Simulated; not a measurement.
The system is VOs.

```
CELL_PARAMETERS angstrom
2.76341 0.00000 0.00000
-1.38171 2.39318 0.00000
0.00000 0.00000 4.25802
ATOMIC_POSITIONS crystal
Os 0.00000 0.00000 0.50000
V 0.66667 0.33333 0.00000
```

The cell comes from a database or a generator and needn't be the stable form of this composition.

```yaml
Program: an electronic-structure code
Task: single point
Functional: PBE
Potentials_or_basis: built-in PAW
Cutoff: "420 eV (not typed: the program's choice for these potentials)"
k_mesh: 11 × 11 × 6
Occupations: fermi-dirac, width 0.05 eV
Spin: collinear spin, ferromagnetic start
Starting_moments: "[1.0, 2.0] μB"
```

On this cell: pressure -0.9 GPa; largest force under 0.003 eV/Å; net moment 0.69 μB per cell; site moments Os -0.01; V +0.57 μB; band gap on the k mesh none (metal or under the smearing width).

The same run follows on a disturbed copy (atoms moved at random, drawn with an rms of 0.05 Å):

```
CELL_PARAMETERS angstrom
2.76341 0.00000 0.00000
-1.38171 2.39318 0.00000
0.00000 0.00000 4.25802
ATOMIC_POSITIONS crystal
Os 0.99561 0.99134 0.49851
V 0.66484 0.33088 0.01159
```

Q: What does the disturbed cell give?

A: The energy (extrapolated to zero smearing) moves by +4.3 meV/atom; pressure -0.4 GPa; largest force 0.321 eV/Å; net moment 0.71 μB per cell; site moments Os -0.01; V +0.58 μB; band gap on the k mesh none (metal or under the smearing width).

Forces in eV/Å, atoms in the order of the input:
```
Os  -0.001  0.013  0.320
V    0.001 -0.013 -0.320
```

Stress tensor (GPa, compression positive):
```
-0.37  0.02  0.00
 0.02  0.05 -0.01
 0.00 -0.01 -1.01
```

Time and hardware: of two timed runs behind this (PBE single point; inputs of 2 atoms), the shorter took 3.1 s of wall time and the longer 14 s, on 2 threads of Intel Xeon 6975P-C (Granite Rapids). Launch command: `dft run input.yaml --threads 2 --pin off --max-ram 5120MiB --backend cpu --events-out ev --progress --plain --runs-dir out`. The hosts were shared, and the program was a development build.
